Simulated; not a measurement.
# Ge2C (triplet): wave-function methods side by side at a displaced geometry (v2), cc-pVDZ, part 2 of 2

Gaussian basis; cc-pVDZ, core rule «outside noble gas», up to 29 orbitals frozen.

**7. CCSDT(Q) on ROHF**

Contents of in.yaml:

```yaml
crystal:
  periodic: [false, false, false]
  atoms:
    - {symbol: C, position_ang: [0.116900, -1.325800, -0.118541]}
    - {symbol: Ge, position_ang: [-0.047975, 0.113741, 1.251532]}
    - {symbol: Ge, position_ang: [0.028646, 0.105474, -1.231932]}
basis:
  gaussian: {orbitals: cc-pVDZ}
magnetization: {spin_polarized: false, initial_magnetization: 2}
correlation: {method: ccsdt_q, electrons: outside_noble_gas}
```

On the command line:

```bash
$ dft run in.yaml --threads 1 --pin off --events-out ev --progress --plain --max-ram 2393MiB
```

What it wrote:

```text
Functional definition: HF
  name "HF"
  cite "Fock, Z. Phys. 61, 126 (1930) doi:10.1007/BF01340294"
  parent pbe
  exchange = exact_x
  correlation = 0
1368 factors; integrals over basis functions are off by at most 1.5e-7 eV
mean field evaluation 1: about -113969.5405 eV, gradient 2.1e1 eV
mean field evaluation 2: about -113969.5898 eV, gradient 2.1e1 eV
mean field evaluation 4: about -113971.4850 eV, gradient 2.7e0 eV
mean field evaluation 8: about -113971.6306 eV, gradient 8.9e-1 eV
mean field evaluation 16: about -113971.7567 eV, gradient 2.2e-1 eV
mean field evaluation 32: about -113971.7093 eV, gradient 5.2e-1 eV
mean field evaluation 64: about -113970.8049 eV, gradient 8.2e0 eV
mean field evaluation 96: about -113971.6501 eV, gradient 7.6e-1 eV
mean field evaluation 128: about -113971.7623 eV, gradient 5.1e-1 eV
mean field evaluation 160: about -113971.2312 eV, gradient 2.6e-2 eV
mean field evaluation 192: about -113971.2896 eV, gradient 4.1e-1 eV
mean field evaluation 224: about -113971.2155 eV, gradient 2.1e-1 eV
mean field evaluation 256: about -113969.7923 eV, gradient 1.7e-1 eV
mean field evaluation 288: about -113969.8267 eV, gradient 5.9e-1 eV
mean field evaluation 320: about -113969.8216 eV, gradient 1.1e-1 eV
mean field evaluation 352: about -113970.0750 eV, gradient 3.3e-3 eV
mean field evaluation 384: about -113969.8932 eV, gradient 7.8e-4 eV
mean field evaluation 416: about -113969.7608 eV, gradient 1.3e1 eV
mean field evaluation 448: about -113969.4377 eV, gradient 8.1e-2 eV
mean field evaluation 480: about -113969.4268 eV, gradient 2.6e-1 eV
mean field evaluation 512: about -113967.5314 eV, gradient 9.8e-1 eV
mean field evaluation 544: about -113966.6039 eV, gradient 4.7e-1 eV
mean field evaluation 576: about -113966.1428 eV, gradient 2.5e1 eV
mean field -113971.76565968 eV, -4188.3851351558 hartree, gradient 9.4e-6 eV, S^2 2.000000; 14 other end points of the search recorded, 0 dependent functions left out
mean field evaluation 608: about -113972.0291 eV, gradient 5.0e-1 eV
mean field evaluation 640: about -113972.0947 eV, gradient 1.4e-1 eV
mean field evaluation 672: about -113972.0582 eV, gradient 6.2e-1 eV
determinant -113971.76565968 eV, -4188.3851351558 hartree, with singles and doubles -113979.62289974 eV, -4188.6738834024 hartree
determinant -113971.24570637 eV, -4188.3660272240 hartree, with singles and doubles -113979.33468597 eV, -4188.6632917415 hartree
determinant -113971.23128887 eV, -4188.3654973909 hartree, with singles and doubles -113978.73779084 eV, -4188.6413562500 hartree
determinant -113970.07495398 eV, -4188.3230028674 hartree, with singles and doubles -113977.67015178 eV, -4188.6021212381 hartree
determinant -113969.89315395 eV, -4188.3163218396 hartree, with singles and doubles -113978.03986735 eV, -4188.6157080349 hartree
determinant -113971.76565968 eV, -4188.3851351558 hartree, with singles and doubles -113979.67465052 eV, -4188.6757852083 hartree
determinant -113971.24570637 eV, -4188.3660272240 hartree, with singles and doubles -113979.15735849 eV, -4188.6567750769 hartree
mean field evaluation 704: about -113971.7657 eV, gradient 1.8e-6 eV
29 core orbitals not correlated: weight in the atoms' cores, before any rotation towards them, 0.998 or more for the frozen orbitals, at most 0.002 for the correlated occupied ones
reference -113971.76565968 eV, -4188.3851351558 hartree; 7, 5 occupied and 32, 34 virtual orbitals, 1368 factors
second order -7.11119471 eV of doubles, -0.14052187 eV of singles
cycle   1  -7.36177213 eV  change   -1.1e-1 eV  update   1.4e-1
cycle   2  -7.94882561 eV  change   -5.9e-1 eV  update   7.8e-2
cycle   3  -8.39863711 eV  change   -4.5e-1 eV  update   4.3e-2
cycle   4  -8.36826607 eV  change    3.0e-2 eV  update   2.4e-2
cycle   5  -8.37357498 eV  change   -5.3e-3 eV  update   2.3e-2
cycle   6  -8.40815418 eV  change   -3.5e-2 eV  update   1.8e-2
cycle   7  -8.43032732 eV  change   -2.2e-2 eV  update   1.6e-2
cycle   8  -8.43562335 eV  change   -5.3e-3 eV  update   1.2e-2
cycle   9  -8.45708515 eV  change   -2.1e-2 eV  update   9.2e-3
cycle  10  -8.46335833 eV  change   -6.3e-3 eV  update   6.2e-3
cycle  11  -8.46697209 eV  change   -3.6e-3 eV  update   4.3e-3
cycle  12  -8.47351463 eV  change   -6.5e-3 eV  update   2.8e-3
cycle  13  -8.47275268 eV  change    7.6e-4 eV  update   1.8e-3
cycle  14  -8.47529947 eV  change   -2.5e-3 eV  update   1.3e-3
cycle  15  -8.47446150 eV  change    8.4e-4 eV  update   7.6e-4
cycle  16  -8.47549837 eV  change   -1.0e-3 eV  update   5.8e-4
cycle  17  -8.47496785 eV  change    5.3e-4 eV  update   2.9e-4
cycle  18  -8.47530344 eV  change   -3.4e-4 eV  update   2.0e-4
cycle  19  -8.47529483 eV  change    8.6e-6 eV  update   1.2e-4
cycle  20  -8.47527055 eV  change    2.4e-5 eV  update   8.1e-5
cycle  21  -8.47524347 eV  change    2.7e-5 eV  update   4.9e-5
cycle  22  -8.47522828 eV  change    1.5e-5 eV  update   2.9e-5
cycle  23  -8.47521087 eV  change    1.7e-5 eV  update   1.8e-5
cycle  24  -8.47522784 eV  change   -1.7e-5 eV  update   1.1e-5
cycle  25  -8.47522999 eV  change   -2.2e-6 eV  update   7.5e-6
cycle  26  -8.47523026 eV  change   -2.7e-7 eV  update   4.4e-6
cycle  27  -8.47523126 eV  change   -1.0e-6 eV  update   3.1e-6
cycle  28  -8.47522757 eV  change    3.7e-6 eV  update   2.1e-6
cycle  29  -8.47522775 eV  change   -1.7e-7 eV  update   1.4e-6
cycle  30  -8.47522801 eV  change   -2.6e-7 eV  update   9.4e-7
cycle  31  -8.47522824 eV  change   -2.3e-7 eV  update   6.4e-7
cycle  32  -8.47522863 eV  change   -3.8e-7 eV  update   4.7e-7
cycle  33  -8.47522896 eV  change   -3.4e-7 eV  update   3.0e-7
perturbative correction -0.06600244 eV, -0.0024255451 hartree
Total energy: -113980.30689109 eV, -4188.6990196206 hartree
```

Run time: 2.6 min. Hardware: 1 thread of Intel Xeon Platinum 8259CL at 2.50GHz, shared host; peak memory 0.63 GiB.

From the report: correlation -8.5412 eV; T1 0.111; largest double amplitude 0.12.

**8. CCSDT(Q) on UHF**

in.yaml, as its differences from that of step 7:

```diff
@@ -8,3 +8,3 @@
   gaussian: {orbitals: cc-pVDZ}
-magnetization: {spin_polarized: false, initial_magnetization: 2}
+magnetization: {spin_polarized: true, initial_magnetization: 2}
 correlation: {method: ccsdt_q, electrons: outside_noble_gas}
```

Launched as before.

What it wrote:

```text
Functional definition: HF
  name "HF"
  cite "Fock, Z. Phys. 61, 126 (1930) doi:10.1007/BF01340294"
  parent pbe
  exchange = exact_x
  correlation = 0
1368 factors; integrals over basis functions are off by at most 1.5e-7 eV
mean field evaluation 1: about -113969.6344 eV, gradient 1.7e1 eV
mean field evaluation 2: about -113969.6851 eV, gradient 1.7e1 eV
mean field evaluation 4: about -113971.7014 eV, gradient 2.3e0 eV
mean field evaluation 8: about -113971.9247 eV, gradient 7.8e-1 eV
mean field evaluation 16: about -113972.0977 eV, gradient 1.6e-1 eV
mean field evaluation 32: about -113972.0290 eV, gradient 5.0e-1 eV
mean field evaluation 64: about -113972.0982 eV, gradient 3.9e-5 eV
mean field evaluation 96: about -113971.4342 eV, gradient 1.5e-4 eV
mean field evaluation 128: about -113971.9788 eV, gradient 6.6e-1 eV
mean field evaluation 160: about -113972.0630 eV, gradient 5.0e-1 eV
mean field evaluation 192: about -113971.4341 eV, gradient 2.8e-2 eV
mean field evaluation 224: about -113971.5495 eV, gradient 5.3e-1 eV
mean field evaluation 256: about -113971.4232 eV, gradient 2.6e-1 eV
mean field evaluation 288: about -113970.6734 eV, gradient 1.2e-2 eV
mean field evaluation 320: about -113970.5776 eV, gradient 2.4e0 eV
mean field evaluation 352: about -113970.5208 eV, gradient 6.0e-1 eV
mean field evaluation 384: about -113969.8397 eV, gradient 2.7e0 eV
mean field evaluation 416: about -113970.2303 eV, gradient 7.3e-2 eV
mean field evaluation 448: about -113970.2197 eV, gradient 1.0e0 eV
mean field evaluation 480: about -113970.2389 eV, gradient 1.6e-1 eV
mean field evaluation 512: about -113969.9596 eV, gradient 9.9e-4 eV
mean field evaluation 544: about -113967.9701 eV, gradient 5.5e0 eV
mean field evaluation 576: about -113969.3147 eV, gradient 2.2e-1 eV
mean field evaluation 608: about -113969.5494 eV, gradient 5.6e-2 eV
mean field evaluation 640: about -113968.5335 eV, gradient 8.7e-4 eV
mean field evaluation 672: about -113970.2475 eV, gradient 5.1e-2 eV
mean field evaluation 704: about -113971.3554 eV, gradient 7.1e-1 eV
mean field evaluation 736: about -113969.9077 eV, gradient 6.3e0 eV
mean field evaluation 768: about -113969.2575 eV, gradient 2.2e-1 eV
mean field -113972.09817060 eV, -4188.3973547067 hartree, gradient 1.8e-6 eV, S^2 2.233773; 23 other end points of the search recorded, 0 dependent functions left out
determinant -113972.09817060 eV, -4188.3973547067 hartree, with singles and doubles -113979.64527701 eV, -4188.6747057519 hartree
determinant -113971.58357521 eV, -4188.3784436749 hartree, with singles and doubles -113979.27313897 eV, -4188.6610299310 hartree
determinant -113971.43419518 eV, -4188.3729540602 hartree, with singles and doubles -113978.74996134 eV, -4188.6418035077 hartree
determinant -113971.10298728 eV, -4188.3607823942 hartree, with singles and doubles -113978.04831960 eV, -4188.6160186494 hartree
determinant -113970.67338235 eV, -4188.3449947044 hartree, with singles and doubles -113977.58677645 eV, -4188.5990572516 hartree
determinant -113970.63319521 eV, -4188.3435178541 hartree, with singles and doubles -113977.61182765 eV, -4188.5999778662 hartree
determinant -113970.24754112 eV, -4188.3293453277 hartree, with singles and doubles -113977.66550451 eV, -4188.6019504544 hartree
determinant -113969.95958416 eV, -4188.3187631048 hartree, with singles and doubles -113976.78241936 eV, -4188.5694976738 hartree
determinant -113969.54966855 eV, -4188.3036989839 hartree, with singles and doubles -113976.88935893 eV, -4188.5734276303 hartree
determinant -113969.31711522 eV, -4188.2951528067 hartree, with singles and doubles -113976.27356830 eV, -4188.5507977421 hartree
determinant -113969.05537320 eV, -4188.2855339649 hartree, with singles and doubles -113975.98074127 eV, -4188.5400365473 hartree
determinant -113972.09817060 eV, -4188.3973547067 hartree, with singles and doubles -113979.68627263 eV, -4188.6762123128 hartree
determinant -113971.58357521 eV, -4188.3784436749 hartree, with singles and doubles -113979.17047510 eV, -4188.6572571033 hartree
29 core orbitals not correlated: weight in the atoms' cores, before any rotation towards them, 0.998 or more for the frozen orbitals, at most 0.002 for the correlated occupied ones
reference -113972.09817060 eV, -4188.3973547067 hartree; 7, 5 occupied and 32, 34 virtual orbitals, 1368 factors
second order -6.60877662 eV of doubles, -0.00000000 eV of singles
cycle   1  -6.92585684 eV  change   -3.2e-1 eV  update   1.4e-1
cycle   2  -7.52998375 eV  change   -6.0e-1 eV  update   7.7e-2
cycle   3  -8.05493572 eV  change   -5.2e-1 eV  update   5.5e-2
cycle   4  -8.02152846 eV  change    3.3e-2 eV  update   3.1e-2
cycle   5  -8.05175109 eV  change   -3.0e-2 eV  update   2.4e-2
cycle   6  -8.10472132 eV  change   -5.3e-2 eV  update   1.5e-2
cycle   7  -8.10531023 eV  change   -5.9e-4 eV  update   1.4e-2
cycle   8  -8.10604671 eV  change   -7.4e-4 eV  update   1.2e-2
cycle   9  -8.13140462 eV  change   -2.5e-2 eV  update   9.8e-3
cycle  10  -8.12977763 eV  change    1.6e-3 eV  update   6.9e-3
cycle  11  -8.14336432 eV  change   -1.4e-2 eV  update   4.9e-3
cycle  12  -8.14413528 eV  change   -7.7e-4 eV  update   2.9e-3
cycle  13  -8.14551436 eV  change   -1.4e-3 eV  update   2.0e-3
cycle  14  -8.14932541 eV  change   -3.8e-3 eV  update   1.2e-3
cycle  15  -8.14834321 eV  change    9.8e-4 eV  update   7.3e-4
cycle  16  -8.14871504 eV  change   -3.7e-4 eV  update   5.2e-4
cycle  17  -8.14789396 eV  change    8.2e-4 eV  update   3.2e-4
cycle  18  -8.14801734 eV  change   -1.2e-4 eV  update   2.0e-4
cycle  19  -8.14798476 eV  change    3.3e-5 eV  update   1.1e-4
cycle  20  -8.14812490 eV  change   -1.4e-4 eV  update   6.8e-5
cycle  21  -8.14813804 eV  change   -1.3e-5 eV  update   4.3e-5
cycle  22  -8.14814229 eV  change   -4.3e-6 eV  update   2.9e-5
cycle  23  -8.14814808 eV  change   -5.8e-6 eV  update   1.6e-5
cycle  24  -8.14814048 eV  change    7.6e-6 eV  update   1.1e-5
cycle  25  -8.14813647 eV  change    4.0e-6 eV  update   6.5e-6
cycle  26  -8.14813670 eV  change   -2.3e-7 eV  update   3.7e-6
cycle  27  -8.14813373 eV  change    3.0e-6 eV  update   2.2e-6
cycle  28  -8.14813304 eV  change    7.0e-7 eV  update   1.4e-6
perturbative correction -0.07311482 eV, -0.0026869202 hartree
Total energy: -113980.31941846 eV, -4188.6994799929 hartree
```

Wall time 2.8 min (1 thread of Intel Xeon Platinum 8259CL at 2.50GHz, shared host); peak memory 0.51 GiB.

From the report: ⟨S²⟩ of the determinant 2.234 (pure triplet: 2.00); correlation -8.2212 eV; T1 0.106; largest double amplitude 0.09.

**9. Misses and costs**

No level here is safe as a reference; RCCSDT(Q) serves as a yardstick only. Rows without a time come out of other runs: HF, MP2 and CCSD of CCSD(T), CCSDT of CCSDT(Q).

```
   method  energy from the lowest RHF (kcal/mol)  from RCCSDT(Q) (kcal/mol)     time
      RHF                                   0.00                    +196.97         
      UHF                                  -7.67                    +189.30         
     RMP2                                -167.23                     +29.74         
     UMP2                                -160.07                     +36.90         
    RCCSD                                -182.39                     +14.58         
    UCCSD                                -182.65                     +14.32         
 RCCSD(T)                                -194.66                      +2.31     68 s
 UCCSD(T)                                -194.25                      +2.72     75 s
  BCCD(T)                                -194.93                      +2.04     69 s
   RCCSDT                                -195.45                      +1.52         
   UCCSDT                                -195.57                      +1.40         
RCCSDT(Q)                                -196.97                          0  2.6 min
UCCSDT(Q)                                -197.26                      -0.29  2.8 min
```

Among the levels timed on like hardware and quicker than the yardstick, those that no quicker one beats, quickest first: RCCSD(T) (68 s, +2.31 kcal/mol); BCCD(T) (69 s, +2.04 kcal/mol).

Not comparable, so not listed: CISD (they don't share determinant, frozen orbitals or solution with the rows shown, or repeat one).

**10. Summary of results**

This closing draws on all 2 parts.

| quantity | value |
| --- | --- |
| RCCSDT(Q) below the RHF energy | -8.5414 eV |
| RMP2 from RCCSDT(Q) | +29.74 kcal/mol |
| UMP2 from RCCSDT(Q) | +36.90 kcal/mol |
| RCCSD from RCCSDT(Q) | +14.58 kcal/mol |
| RCCSD(T) from RCCSDT(Q) | +2.31 kcal/mol |
| UCCSD(T) from RCCSDT(Q) | +2.72 kcal/mol |
| UCCSDT(Q) from RCCSDT(Q) | -0.29 kcal/mol |
| T1 diagnostic | 0.096 |

RCCSD(T) misses by +2.31 kcal/mol, 1.2 % of the correlation energy. Warnings: spin contamination; large T1 diagnostic.
